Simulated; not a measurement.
# HfW2: what a guessed cell relaxes into, part 3 of 3

Aim: relax a trial structure of HfW2 and see where it ends.

DFT PBE, scalar-relativistic, plane waves, PAW.

### 4 Coarse relaxation, continued

The end of the coarse run is made exact in the group found at a tolerance of 0.06 Å and reduced to its primitive cell.

Contents of input.yaml:

```yaml
crystal:
  lattice:
    - [3.6658531305, 0.0, 0.0]
    - [0.0, 3.6658531305, 0.0]
    - [0.0, 0.0, 4.6969840811]
  atoms:
    - { symbol: Hf, position: [0.0, 0.0, 0.0] }
    - { symbol: W, position: [0.5, 0.0, 0.5] }
    - { symbol: W, position: [0.0, 0.5, 0.5] }
basis:
  ecutwfc: 420
kpoints:
  mp_grid: { grid: [6, 6, 4] }
hamiltonian:
  xc: pbe
scf:
  occupations: { method: gaussian, width: 0.1 }
  lower_state_search: "off"
output:
  forces: true
  stress: true
  eigenvalues: true
relax:
  adjacent_minimum: "off"
  f_tol: 0.04
  max_steps: 70
  cell: { stress_tol: 0.4 }
```

Command:

```sh
$ dft run input.yaml --threads 1 --pin off --max-ram 2048MiB --backend cpu --events-out ev --progress --plain --runs-dir out
```

The program printed (excerpt; [...] marks lines left out):

```text
[...]
relax step   4: F+E_penalty+E_count = -36488.61991602 eV  Δ(F+E_penalty+E_count) = -1.392e-5 eV  max|allowed force component| = 1.703e-29 eV/Å  Δτ_max = 0.0000 Å  P = -0.010 GPa  Ω = 63.128 Å³  stress off target by 1.82e-1 GPa  SCF on the basis re-selected at this cell (its energy is not [...]
SCF converged after 7 iterations
Free energy (F): -36488.619916 eV
[...]
E sigma→0 (E₀):  -36488.612436 eV
[...]
  F+E_penalty+E_count = -36488.61991602 eV   max|allowed force component| = 1.703e-29 eV/Å   (the final SCF, on the basis selected at the relaxed cell)
  cell:  # Å, volume = 63.1278 Å³
    - [3.6488753145717383, 0.0, 0.0]
    - [0.0, 3.6488753145717383, 0.0]
    - [0.0, 0.0, 4.741358862338346]
  atoms:
    - { symbol: Hf, position: [-1.3681515284340788e-36, 1.7101894105425985e-37, 0.0] }
    - { symbol: W, position: [0.5, -1.3681515284340786e-37, 0.5] }
    - { symbol: W, position: [2.7363030568681572e-37, 0.5, 0.5] }
```

It took 15 s on 1 thread of Arm Neoverse V1, shared host; peak memory 0.37 GiB.

### 5 Final relaxation

The end of the coarse run is made exact in the group found at a tolerance of 0.06 Å and reduced to its primitive cell.

Contents of input.yaml:

```yaml
crystal:
  lattice:
    - [3.6488753146, 0.0, 0.0]
    - [0.0, 3.6488753146, 0.0]
    - [0.0, 0.0, 4.7413588623]
  atoms:
    - { symbol: Hf, position: [0.0, 0.0, 0.0] }
    - { symbol: W, position: [0.5, 0.0, 0.5] }
    - { symbol: W, position: [0.0, 0.5, 0.5] }
basis:
  ecutwfc: 420
kpoints:
  mp_grid: { grid: [12, 12, 10] }
hamiltonian:
  xc: pbe
scf:
  occupations: { method: gaussian, width: 0.1 }
output:
  forces: true
  stress: true
  eigenvalues: true
  write_density: true
  write_potential: true
  elf: true
  volumetric_format: npy
relax:
  adjacent_minimum: "off"
  f_tol: 0.01
  max_steps: 80
  cell: { stress_tol: 0.05 }
```

Command:

```sh
$ dft run input.yaml --threads 1 --pin off --max-ram 2048MiB --backend cpu --events-out ev --progress --plain --runs-dir out
```

The program printed (excerpt; [...] marks lines left out):

```text
Warning: RAYON_NUM_THREADS=1 ignored (pool sized by the plan → 1); use --threads N
[...]
Pseudopotentials: kind: paw
Pseudopotential: Hf, paw, valence charge 26, recommended cutoff 420 eV (normal), Hf.paw
Pseudopotential: W, paw, valence charge 14, recommended cutoff 420 eV (normal), W.paw
Functional definition: PBE
[...]
Crystal: 3 atoms, lattice volume = 63.128 Å³
[...]
--- Relaxed structure (3 steps of the walk, 2 accepted, 1 SCFs on fresh bases) ---
  F+E_penalty+E_count = -36488.66874577 eV   max|allowed force component| = 1.177e-29 eV/Å   (the final SCF, on the basis selected at the relaxed cell)
  cell:  # Å, volume = 63.0959 Å³
    - [3.657308866948309, -8.82461747039315e-35, 0.0]
    - [-8.82461747039315e-35, 3.657308866948309, 0.0]
    - [0.0, 0.0, 4.717133538700232]
  atoms:
    - { symbol: Hf, position: [0.0, 0.0, 0.0] }
    - { symbol: W, position: [0.5, 0.0, 0.5] }
    - { symbol: W, position: [4.123552161489701e-37, 0.5, 0.5] }
```

Wall time 87 s (1 thread of Arm Neoverse V1, shared host); peak memory 0.54 GiB.

The steps of the relaxation:

| step | E - E(step 1) (eV/cell) | largest force component (eV/Å) | pressure (GPa) | volume (Å³) |
| --- | --- | --- | --- | --- |
| 1 | 0.0000 | 0.0000 | 0.09 | 63.13 |
| 2 | 0.0010 | 0.0000 | 0.16 | 62.94 |
| 3 | -0.0017 | 0.0000 | -0.02 | 63.10 |
| 4 | -0.0017 | 0.0000 | -0.02 | 63.10 |

Step 1 is the start. Step 4 repeats the geometry before it on a plane-wave basis chosen anew for that cell, so its energy need not be comparable with the rows above. Step 2 was tried and not accepted.

|  | before | after | change |
| --- | --- | --- | --- |
| a (Å) | 3.649 | 3.657 | +0.2 % |
| b (Å) | 3.649 | 3.657 | +0.2 % |
| c (Å) | 4.741 | 4.717 | -0.5 % |
| volume (Å³/atom) | 21.04 | 21.03 | -0.1 % |
| shortest distance (Å) | 2.580 | 2.586 | +0.2 % |
| space group (0.01 Å) | P4/mmm | P4/mmm | same |

Forces and stress were held to the start's 16 operations: a distortion of lower symmetry was not tested.

Density in a lattice plane of the grid's cell (edges 3.66 and 4.72 Å, at 0.000 of the third edge), which holds Hf and W.

Ten even steps from '0' (0.13 e/Å³) to '9' (35.53 e/Å³):
```
763100000000000136
331000000000000013
110000000000000001
000000000000000000
000000000000000000
000000000000000000
000000000000000000
000000001110000000
000000011111000000
000000011111000000
000000011111000000
000000001110000000
000000000000000000
000000000000000000
000000000000000000
000000000000000000
110000000000000001
331000000000000013
763100000000000136
984200000000000248
```
Columns run along the first of these edges and rows up along the second, over one cell in 18 and 20 even steps from the bottom left corner. Atoms in the plane (fractional): Hf at (0.00, 0.00), W at (0.50, 0.50).

ELF in the same plane.

Values, 12 rows by 10 columns:
```
0.84 0.82 0.56 0.19 0.33 0.51 0.33 0.19 0.56 0.82
0.54 0.43 0.22 0.27 0.49 0.54 0.49 0.27 0.22 0.43
0.12 0.15 0.28 0.38 0.35 0.33 0.35 0.38 0.28 0.15
0.41 0.43 0.34 0.27 0.49 0.61 0.49 0.27 0.34 0.43
0.53 0.43 0.20 0.44 0.69 0.58 0.69 0.44 0.20 0.43
0.50 0.37 0.16 0.52 0.45 0.00 0.45 0.52 0.16 0.37
0.53 0.43 0.20 0.44 0.69 0.58 0.69 0.44 0.20 0.43
0.41 0.43 0.34 0.27 0.49 0.61 0.49 0.27 0.34 0.43
0.12 0.15 0.28 0.38 0.35 0.33 0.35 0.38 0.28 0.15
0.54 0.43 0.22 0.27 0.49 0.54 0.49 0.27 0.22 0.43
0.84 0.82 0.56 0.19 0.33 0.51 0.33 0.19 0.56 0.82
0.76 0.84 0.69 0.21 0.24 0.43 0.24 0.21 0.69 0.84
```
Columns run along the first of these edges and rows up along the second, over one cell in 10 and 12 even steps from the bottom left corner. Atoms in the plane (fractional): Hf at (0.00, 0.00), W at (0.50, 0.50).

Both are smooth fields of the valence electrons: close to the nuclei they are not physical.

Outside the cores ELF peaks at 0.56 between the atoms, 1.8 Å from W.

### 6 Changing settings: hubbard.sites [{species: Hf, l: d, u_eff: 5.0}], hubbard.double_counting amf

Contents of input.yaml:

```yaml
crystal:
  lattice:
    - [3.6573088669, 0.0, 0.0]
    - [0.0, 3.6573088669, 0.0]
    - [0.0, 0.0, 4.7171335387]
  atoms:
    - { symbol: Hf, position: [0.0, 0.0, 0.0] }
    - { symbol: W, position: [0.5, 0.0, 0.5] }
    - { symbol: W, position: [0.0, 0.5, 0.5] }
basis:
  ecutwfc: 420
kpoints:
  mp_grid: { grid: [12, 12, 10] }
hamiltonian:
  xc: pbe
  hubbard: { sites: [{ species: Hf, l: d, u_eff: 5.0 }], double_counting: amf }
scf:
  occupations: { method: gaussian, width: 0.1 }
output:
  forces: true
  eigenvalues: true
  stress: true
```

Command:

```sh
$ dft run input.yaml --threads 1 --pin off --max-ram 2048MiB --backend cpu --events-out ev --progress --plain --runs-dir out
```

The program printed (excerpt; [...] marks lines left out):

```text
Warning: RAYON_NUM_THREADS=1 ignored (pool sized by the plan → 1); use --threads N
Hf: projections on atomic orbitals take those of the free atom [Kr 4d10] 4f14 5s2 5p6 5d2 6s2, of charge +0.00 (hamiltonian.pseudopotentials.projection_atoms); the dataset's partial waves leave at most 4.9e-5 of an orbital's norm unspanned inside its sphere
[...]
--- Forces (eV/Å), atoms counted from 1 ---
  atom   1  Hf    -0.00000000     0.00000000     0.00000000
  atom   2  W      0.00000000     0.00000000     0.00000000
  atom   3  W      0.00000000     0.00000000     0.00000000
[...]
--- Stress (GPa, compression-positive) ---
       -0.479442       0.000000       0.000000
        0.000000      -0.479442       0.000000
        0.000000       0.000000       1.505739
  P = ⅓ Tr σ = 0.1823 GPa (1.823 kbar)
--- Band table (eV; the first three rows and the last of 168) ---
[...]
Occupation matrices written to <dir>
```

Wall time 34 s (1 thread of Arm Neoverse V1, shared host); peak memory 0.77 GiB.

| run | ending | energy change | pressure (GPa) | gap (eV) | force (eV/Å) | cycles | time |
| --- | --- | --- | --- | --- | --- | --- | --- |
| step 5 | converged | 0 | 0.0 | 0.00 | 0.00 | - | 87 s |
| variant | converged | -65.3 meV/atom (U changed: no physical gain or loss) | 0.2 | 0.00 | 0.00 | 11 | 34 s |

Changing the Hubbard U moves the energy by -65.3 meV/atom. The U term adds an energy of its own, so the shift says nothing about which run is better.

### 7 Results

What follows sums up all 3 parts. Changes of volume or cell count from the first structure of part 1.

```
                              quantity                                                                      value
symmetry at the end (tolerance 0.05 Å)                                               space group P4/mmm (No. 123)
                     conventional cell  a = 3.657 Å, b = 3.657 Å, c = 4.717 Å, α = 90.00°, β = 90.00°, γ = 90.00°
                                volume                                                              21.03 Å³/atom
              energy over the elements                                                              +0.78 eV/atom
                       gap on the mesh                                                               none (metal)
```

What this shows: The space group P4/mmm (No. 123) is kept, and the volume per atom grows by 22.0 % from the first guess. The formation energy is positive, so the separate elements lie lower. No finished test with a distortion of lower symmetry is shown, so the end may be a saddle point. Spin-orbit coupling is left out for Hf, W.
